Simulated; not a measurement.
# GaH3+ (doublet): the correlation ladder at angle H3–Ga1–H4 = 125.4°, aug-cc-pVDZ, part 2 of 2

Gaussian basis; aug-cc-pVDZ, core rule «outside noble gas», up to 14 orbitals frozen. Earlier steps stand in the parts before.

## (12) CASSCF and NEVPT2, 5 electrons in 7 orbitals

The input, in.yaml:

```yaml
crystal:
  periodic: [false, false, false]
  atoms:
    - {symbol: Ga, position_ang: [0.000000, 0.009245, 0.000000]}
    - {symbol: H, position_ang: [0.000000, -2.063346, 0.000000]}
    - {symbol: H, position_ang: [0.000000, 0.711916, -1.361400]}
    - {symbol: H, position_ang: [0.000000, 0.711916, 1.361400]}
basis:
  gaussian: {orbitals: aug-cc-pVDZ}
total_charge: 1
magnetization: {spin_polarized: false, initial_magnetization: 1}
correlation: {method: sc_nevpt2, electrons: outside_noble_gas, active_space: {window: {electrons: 5, orbitals: 7}, shells: [{species: Ga, l: s, shell: 4}, {species: Ga, l: p, shell: 4}, {species: H, l: s, shell: 1}]}}
```

Command:

```sh
$ dft run in.yaml --threads 1 --pin off --events-out ev --progress --plain --max-ram 2393MiB
```

The log of the run:

```text
Functional definition: HF
  name "HF"
  cite "Fock, Z. Phys. 61, 126 (1930) doi:10.1007/BF01340294"
  parent pbe
  exchange = exact_x
  correlation = 0
1121 factors; integrals over basis functions are off by at most 2.3e-7 eV
mean field evaluation 1: about -52368.8522 eV, gradient 9.6e0 eV
mean field evaluation 2: about -52368.8525 eV, gradient 9.6e0 eV
mean field evaluation 4: about -52370.0413 eV, gradient 1.2e0 eV
mean field evaluation 8: about -52370.0526 eV, gradient 2.5e-4 eV
mean field evaluation 16: about -52367.4070 eV, gradient 7.2e-7 eV
mean field evaluation 32: about -52367.8290 eV, gradient 2.1e0 eV
mean field -52370.05262115 eV, -1924.5639361307 hartree, gradient 1.4e-6 eV, S^2 0.750000; 3 other end points of the search recorded, 0 dependent functions left out
reference -52370.05262115 eV, -1924.5639361307 hartree; 17, 16 occupied and 46, 47 virtual orbitals, 1121 factors
state -52371.22742734 eV, -1924.6071094620 hartree
state -52371.22742734 eV, -1924.6071094620 hartree; corrected -52371.86920963 eV, -1924.6306945259 hartree
Total energy: -52371.86920963 eV, -1924.6306945259 hartree
Checks for a lower state left out: starts, orbital_swaps
```

Wall time 11 s (1 thread of Intel Xeon at 2.50GHz, shared host).

From the report: 196 determinants; active occupations 1.97, 1.95, 1.00, 0.04, 0.02, 0.01, 0.01.

## (13) Full CI

Edit in.yaml of step 12 so:

```diff
@@ -11,2 +11,2 @@
 magnetization: {spin_polarized: false, initial_magnetization: 1}
-correlation: {method: sc_nevpt2, electrons: outside_noble_gas, active_space: {window: {electrons: 5, orbitals: 7}, shells: [{species: Ga, l: s, shell: 4}, {species: Ga, l: p, shell: 4}, {species: H, l: s, shell: 1}]}}
+correlation: {method: fci, electrons: outside_noble_gas}
```

Same command.

The log of the run, cut to the lines that bear on the results:

```text
Functional definition: HF
  name "HF"
  cite "Fock, Z. Phys. 61, 126 (1930) doi:10.1007/BF01340294"
  parent pbe
[...]
1121 factors; integrals over basis functions are off by at most 2.3e-7 eV
[...]
mean field -52370.05262115 eV, -1924.5639361307 hartree, gradient 1.4e-6 eV, S^2 0.750000; 3 other end points of the search recorded, 0 dependent functions left out
determinant -52370.05262115 eV, -1924.5639361307 hartree, with singles and doubles -52372.07912747 eV, -1924.6384088643 hartree
determinant -52367.40698791 eV, -1924.4667109024 hartree, with singles and doubles -52370.24600695 eV, -1924.5710429276 hartree
14 core orbitals not correlated: weight in the atoms' cores, before any rotation towards them, 0.999 or more for the frozen orbitals, at most 0.001 for the correlated occupied ones
reference -52370.05262115 eV, -1924.5639361307 hartree; 3, 2 occupied and 46, 47 virtual orbitals, 1121 factors
state -52372.09433102 eV, -1924.6389675845 hartree
Total energy: -52372.09433102 eV, -1924.6389675845 hartree
```

It took 2.1 min on 1 thread of Intel Xeon at 2.50GHz, shared host; peak memory 0.71 GiB.

From the report: 5,506,096 determinants, symmetry A1.

## (14) How many determinants matter

Natural occupations of the FCI state about the gap (report; correlated orbitals 1 to 10): 1.951, 1.936, 1.001, 0.041, 0.019, 0.012, 0.011, 0.007, 0.005, 0.004. The count of effectively unpaired electrons, Σ n²(2 − n)², is 1.03; a single determinant of this spin has 1.

## (15) Misses and costs

The yardstick is full CI for this spin, exact in this basis with these frozen cores. Rows without a time come out of other runs: HF, MP2 and CCSD of CCSD(T), CCSDT of CCSDT(Q), CASSCF and MRCISD of the multireference runs. The times of RCCSD(T), UCCSD(T) include forces.

Differences are taken before rounding.

| method | energy from the lowest RHF (kJ/mol) | from FCI (kJ/mol) | time |
| --- | --- | --- | --- |
| RHF | 0.0 | +197.0 |  |
| UHF | -1.7 | +195.3 |  |
| RMP2 | -143.2 | +53.8 |  |
| UMP2 | -143.9 | +53.1 |  |
| CISD | -189.4 | +7.6 | 6 s |
| RCCSD | -193.4 | +3.6 |  |
| UCCSD | -193.5 | +3.6 |  |
| RCCSD(T) | -195.9 | +1.1 | 16 s |
| UCCSD(T) | -196.0 | +1.0 | 13 s |
| BCCD(T) | -195.9 | +1.1 | 9.5 s |
| RCCSDT | -197.0 | 0.0 |  |
| UCCSDT | -197.0 | 0.0 |  |
| RCCSDT(Q) | -197.0 | 0.0 | 43 s |
| UCCSDT(Q) | -197.1 | -0.1 | 40 s |
| CASSCF pair | -45.6 | +151.4 |  |
| NEVPT2 pair | -148.6 | +48.4 | 14 s |
| MRCISD pair | -192.5 | +4.5 |  |
| MRCISD+Q pair | -198.9 | -1.9 | 15 s |
| CASSCF valence | -113.4 | +83.6 |  |
| NEVPT2 valence | -175.3 | +21.7 | 11 s |
| MRCISD valence | -195.8 | +1.2 |  |
| MRCISD+Q valence | -197.4 | -0.4 | 14 s |
| FCI | -197.0 | 0 | 2.1 min |

Among the levels timed on like hardware and quicker than the yardstick, those that no quicker one beats, quickest first: CISD (6 s, +7.6 kJ/mol); BCCD(T) (9.5 s, +1.1 kJ/mol); UCCSD(T) (13 s, +1.0 kJ/mol); MRCISD+Q valence (14 s, -0.4 kJ/mol); UCCSDT(Q) (40 s, -0.1 kJ/mol); RCCSDT(Q) (43 s, 0.0 kJ/mol).

## (16) Results

The summary covers parts 1 to 2.

```
                         quantity                                                                                                                             value
         FCI below the RHF energy                                                                                                                        -2.0418 eV
                    RMP2 from FCI                                                                                                                      +53.8 kJ/mol
                    UMP2 from FCI                                                                                                                      +53.1 kJ/mol
                   RCCSD from FCI                                                                                                                       +3.6 kJ/mol
                RCCSD(T) from FCI                                                                                                                       +1.1 kJ/mol
                UCCSD(T) from FCI                                                                                                                       +1.0 kJ/mol
               RCCSDT(Q) from FCI                                                                                                                        0.0 kJ/mol
               UCCSDT(Q) from FCI                                                                                                                       -0.1 kJ/mol
             NEVPT2 pair from FCI                                                                                                                      +48.4 kJ/mol
           MRCISD+Q pair from FCI                                                                                                                       -1.9 kJ/mol
          NEVPT2 valence from FCI                                                                                                                      +21.7 kJ/mol
levels within 1 kcal/mol (43 meV)  RCCSD, UCCSD, RCCSD(T), UCCSD(T), BCCD(T), RCCSDT, UCCSDT, RCCSDT(Q), UCCSDT(Q), MRCISD+Q pair, MRCISD valence, MRCISD+Q valence
                    T1 diagnostic                                                                                                                             0.023
   effectively unpaired electrons                                                                                                                              1.03
```

**Reading.** RCCSD(T) misses by +1.1 kJ/mol, 0.6 % of the correlation energy. MRCISD+Q pair, MRCISD+Q valence fall below full CI: the +Q correction isn't variational, and the cores differ from full CI's. One determinant dominates. Of the multireference levels listed MRCISD+Q valence comes nearest in total energy (-0.4 kJ/mol), which doesn't show that its space is the better one. These misses are within one basis, not against nature; the frozen cores of restricted and unrestricted runs differ, which can shift their rows.

RCCSDT(Q) reaches 0.0 kJ/mol from the reference in 43 s, where FCI took 2.1 min; the quickest level in the cost chart, CISD, takes 6 s and misses by 7.6 kJ/mol.
